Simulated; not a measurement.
**Li: stress in a strained cell**

Li is deformed so: equal xx and yy strain of +2 %. What stress and forces result, by LAPW, PAW and all-electron datasets made for the crystal?

Method: DFT PBE, scalar-relativistic.

### Step 1. Starting point

The structure is hexagonal, space group P6_3/mmc (No. 194). Conventional cell: a = 3.111 Å, b = 3.111 Å, c = 5.093 Å, α = 90.00°, β = 90.00°, γ = 120.00°. Li (site symmetry -6m2) is surrounded by 12 Li at 3.11 to 3.12 Å.

As a file:

```cif
data_structure
_symmetry_space_group_name_H-M 'P6_3/mmc'
_symmetry_Int_Tables_number 194
_cell_length_a 3.1110
_cell_length_b 3.1110
_cell_length_c 5.0930
_cell_angle_alpha 90.000
_cell_angle_beta 90.000
_cell_angle_gamma 120.000
_cell_volume 42.69
loop_
_atom_site_label
_atom_site_type_symbol
_atom_site_symmetry_multiplicity
_atom_site_Wyckoff_symbol
_atom_site_fract_x
_atom_site_fract_y
_atom_site_fract_z
_atom_site_occupancy
Li1 Li 2 c 0.33333 0.66667 0.25000 1
```

The file gives the conventional cell by its symmetry; the runs use the cell typed in the input.

Atoms are numbered in the order of the input: Li1, Li2.

### Step 2. After the deformation

Space group P6_3/mmc before, P6_3/mmc after.

### Step 3. Full-potential LAPW

Contents of input.yaml:

```yaml
crystal:
  lattice:
    - [3.1732221946, 0.0, 0.0]
    - [-1.5866110973, 2.7480910324, 0.0]
    - [0.0, 0.0, 5.093]
  atoms:
    - { symbol: Li, position: [0.3333333333, 0.6666666667, 0.25] }
    - { symbol: Li, position: [0.6666666667, 0.3333333333, 0.75] }
kpoints:
  mp_grid: { grid: [15, 15, 8] }
  band_path:
    path:
      - [0.0, 0.0, 0.0]
      - [0.5, 0.0, 0.0]
      - [0.3333333333, 0.3333333333, 0.0]
      - [0.0, 0.0, 0.0]
      - [0.0, 0.0, 0.5]
      - [0.5, 0.0, 0.5]
      - [0.3333333333, 0.3333333333, 0.5]
      - [0.0, 0.0, 0.5]
      - [0.5, 0.0, 0.5]
    npoints: 5
scf:
  occupations: { method: fermi_dirac, width: 0.08 }
hamiltonian:
  xc: pbe
  pseudopotentials: { kind: all_electron, lapw: { basis_error: 0.0005 } }
output:
  forces: true
  stress: true
  eigenvalues: true
```

Launch:

```
> dft run input.yaml --threads 1 --pin off --max-ram 3072MiB --backend cpu --events-out ev --progress --plain --runs-dir out
```

What it wrote, cut to the lines that bear on the results:

```text
LAPW: plane waves up to 4.269 Å⁻¹, error target 5.0e-4 eV per atom; small_component_spin mean_spin; Li in spheres of 1.569 Å, 3 of its electrons in bands, Dirac shells []
[...]
Pseudopotentials: kind: all_electron
Pseudopotential: Li, LAPW, valence charge 3, Koelling and Harmon's equation, gaussian nucleus
Functional definition: PBE
[...]
Crystal: 2 atoms, lattice volume = 44.413 Å³
Basis set: ecut = 69.4339813327034 eV, 55 PW (Γ), exchange–correlation at level 2
Bands: 7, of which v1, the nominal top of the filled ones, is band 3 counted from 1 (2 counted from 0)
Symmetry: 24 space group operations
Space group: P63/mmc (ITA 194), of the structure as read, at distance tolerance 3.5e-5 Å
k-points: 135 of 1800
[...]
SCF iter   1: F=—  HF=-409.370097 eV  |F-HF|=—  |Δ(HF+E_count)|=         —  Δρ=1.62e-3  dr2=1.36e-3  ethr=2.29e-5  ⟨swp⟩=4.4  Hψ=8595  notcnv=0
[...]
SCF iter   4: F=-409.368594 eV  HF=-409.368594 eV  |F-HF|=2.31e-8  |Δ(HF+E_count)|=   6.24e-6  Δρ=6.49e-6  dr2=2.70e-8  ethr=2.72e-7  ⟨swp⟩=2.0  Hψ=3291  notcnv=0
[...]
NSCF: frozen V_eff on 41 k-points
SCF converged after 4 iterations
Free energy (F): -409.368594 eV
[...]
E sigma→0 (E₀):  -409.357729 eV
Entropy (-TS):   -0.021730 eV (-10.865 meV/atom)
Fermi energy:    0.631111 eV
[...]
--- Forces (eV/Å), atoms counted from 1 ---
  atom   1  Li     0.00000000     0.00000000     0.00000000
  atom   2  Li     0.00000000    -0.00000000     0.00000000
[...]
--- Stress (GPa, compression-positive) ---
       -1.198082       0.000000       0.000000
        0.000000      -1.198082       0.000000
        0.000000       0.000000      -0.874453
  P = ⅓ Tr σ = -1.0902 GPa (-10.902 kbar)
--- Band table (eV; the first three rows and the last of 135) ---
  k-point 0: bands = ["-46.0333", "-46.0200", "-2.8124", "0.7486", "3.3949", "12.1286", "12.1286"]
[...]
```

Wall time 1.7 s (1 thread of Intel Xeon 6975P-C (Granite Rapids), shared host); peak memory 0.25 GiB.

Result: pressure -1.09 GPa; no gap.

### Step 4. Frozen-core PAW

Contents of input.yaml:

```yaml
crystal:
  lattice:
    - [3.1732221946, 0.0, 0.0]
    - [-1.5866110973, 2.7480910324, 0.0]
    - [0.0, 0.0, 5.093]
  atoms:
    - { symbol: Li, position: [0.3333333333, 0.6666666667, 0.25] }
    - { symbol: Li, position: [0.6666666667, 0.3333333333, 0.75] }
kpoints:
  mp_grid: { grid: [15, 15, 8] }
scf:
  occupations: { method: fermi_dirac, width: 0.08 }
hamiltonian:
  xc: pbe
  pseudopotentials: { kind: paw }
output:
  forces: true
  stress: true
  eigenvalues: true
  efg: { contact_densities: true }
```

Launch:

```
> dft run input.yaml --threads 1 --pin off --max-ram 3072MiB --backend cpu --events-out ev --progress --plain --runs-dir out
```

What it wrote, cut to the lines that bear on the results:

```text
[...]
Pseudopotentials: kind: paw
Pseudopotential: Li, paw, valence charge 3, recommended cutoff 420 eV (normal)
Functional definition: PBE
[...]
Crystal: 2 atoms, lattice volume = 44.413 Å³
Basis set: ecut = 420 eV, 857 PW (Γ), exchange–correlation on 48×48×72 points (8 copies of the dense FFT grid, shifted against one another)
Bands: 7, of which v1, the nominal top of the filled ones, is band 3 counted from 1 (2 counted from 0)
Symmetry: 24 space group operations
Space group: P63/mmc (ITA 194), of the structure as read, at distance tolerance 3.5e-5 Å
k-points: 135 of 1800
[...]
SCF iter   1: F=—  HF=-409.370691 eV  |F-HF|=—  |Δ(HF+E_count)|=         —  Δρ=2.53e-4  dr2=3.60e-5  ethr=1.77e-3  ⟨swp⟩=4.0  Hψ=6439  notcnv=0
[...]
Entropy (-TS):   -0.021727 eV (-10.864 meV/atom)
Fermi energy:    0.736097 eV
[...]
--- Forces (eV/Å), atoms counted from 1 ---
  atom   1  Li     0.00000000     0.00000000     0.00000000
  atom   2  Li     0.00000000    -0.00000000     0.00000000
[...]
--- Stress (GPa, compression-positive) ---
       -1.204553       0.000000       0.000000
       -0.000000      -1.204553       0.000000
        0.000000       0.000000      -0.880303
  P = ⅓ Tr σ = -1.0965 GPa (-10.965 kbar)
--- PAW observables at the nuclei: V_zz in 10²¹ V/m², potentials from the cell's mean, atoms counted from 1 ---
  atom   1  Li V_zz =    +0.006424   η = 0.0000   by run symmetry: allowed
            electrostatic potential = -160.930107 V   contact ρ = 94.703591 e/Å³
  atom   2  Li V_zz =    +0.006424   η = 0.0000   by run symmetry: allowed
            electrostatic potential = -160.930107 V   contact ρ = 94.703591 e/Å³
--- Band table (eV; the first three rows and the last of 135) ---
  k-point 0: bands = ["-45.9304", "-45.9171", "-2.7090", "0.8536", "3.5000", "12.2323", "12.2323"]
[...]
```

Run time: 1.3 s. Hardware: 1 thread of Intel Xeon 6975P-C (Granite Rapids), shared host; peak memory 0.37 GiB.

This run gives: pressure -1.10 GPa; no gap.

### Step 5. Datasets made for this crystal

input.yaml, as its differences from that of step 4:

```diff
@@ -14,3 +14,3 @@
   xc: pbe
-  pseudopotentials: { kind: paw }
+  pseudopotentials: { kind: all_electron, datasets: crystal }
 output:
```

Launch:

```
> dft run input.yaml --threads 1 --pin off --max-ram 3072MiB --backend cpu --events-out ev --progress --plain --runs-dir out
```

What it wrote, cut to the lines that bear on the results:

```text
[...]
Pseudopotentials: kind: all_electron
Pseudopotential: Li, paw, valence charge 1, recommended cutoff 100 eV (normal), Koelling and Harmon's equation, gaussian nucleus
Functional definition: PBE
[...]
Crystal: 2 atoms, lattice volume = 44.413 Å³
Basis set: ecut = 100 eV, 99 PW (Γ), exchange–correlation on 24×24×36 points (8 copies of the dense FFT grid, shifted against one another)
Bands: 5, of which v1, the nominal top of the filled ones, is band 1 counted from 1 (0 counted from 0)
Symmetry: 24 space group operations
Space group: P63/mmc (ITA 194), of the structure as read, at distance tolerance 3.5e-5 Å
k-points: 135 of 1800
[...]
SCF iter   1: F=—  HF=-409.351700 eV  |F-HF|=—  |Δ(HF+E_count)|=         —  Δρ=2.41e-3  dr2=3.17e-3  ethr=1.53e-4  ⟨swp⟩=4.7  Hψ=5221  notcnv=0
[...]
Fermi energy:    0.631066 eV
[...]
  The terms above E_closure are by the made datasets' own strengths, without shells solved beside the bands.
--- Forces (eV/Å), atoms counted from 1 ---
  atom   1  Li    -0.00000000     0.00000000     0.00000000
  atom   2  Li     0.00000000    -0.00000000     0.00000000
[...]
--- Stress (GPa, compression-positive) ---
       -1.200008       0.000000       0.000000
        0.000000      -1.200008       0.000000
        0.000000       0.000000      -0.876007
  P = ⅓ Tr σ = -1.0920 GPa (-10.920 kbar)
--- PAW observables at the nuclei: V_zz in 10²¹ V/m², potentials from the cell's mean, atoms counted from 1 ---
  atom   1  Li V_zz =    +0.006123   η = 0.0000   by run symmetry: allowed
            electrostatic potential = -160.934014 V   contact ρ = 94.708459 e/Å³
  atom   2  Li V_zz =    +0.006123   η = 0.0000   by run symmetry: allowed
            electrostatic potential = -160.934014 V   contact ρ = 94.708459 e/Å³
--- Band table (eV; the first three rows and the last of 135) ---
  k-point 0: bands = ["-2.8125", "0.7484", "3.3949"]
[...]
```

Run time: 1.4 s. Hardware: 1 thread of Intel Xeon 6975P-C (Granite Rapids), shared host; peak memory 0.3 GiB.

This run gives: pressure -1.09 GPa; no gap.

### Step 6. Stress and forces compared

Stress (GPa, compression positive):

```tsv
method	xx	yy	zz	yz	xz	xy
LAPW	-1.20	-1.20	-0.87	0.00	0.00	0.00
PAW	-1.20	-1.20	-0.88	0.00	0.00	0.00
crystal datasets	-1.20	-1.20	-0.88	0.00	0.00	0.00
```

```
          method  pressure (GPa)  Vzz Li1 (10²¹ V/m²)  SCF cycles, all passes
            LAPW           -1.09                    –                       4
             PAW           -1.10                 0.01                       6
crystal datasets           -1.09                 0.01                       5
```

### Step 7. What came out

```
                                 quantity                                              value
                                 pressure  LAPW -1.09, PAW -1.10, crystal datasets -1.09 GPa
largest shear or deviatoric stress (LAPW)                                           0.22 GPa
```

What this shows: The largest part of the stress beyond the pressure is 0.22 GPa in size, in the zz component; the atoms are carried along and not relaxed. No run of the undeformed cell stands beside it, so the pressure holds what the given cell had before the change. PAW: stress within 0.01 GPa of LAPW. Crystal datasets: stress within 0.01 GPa of LAPW.
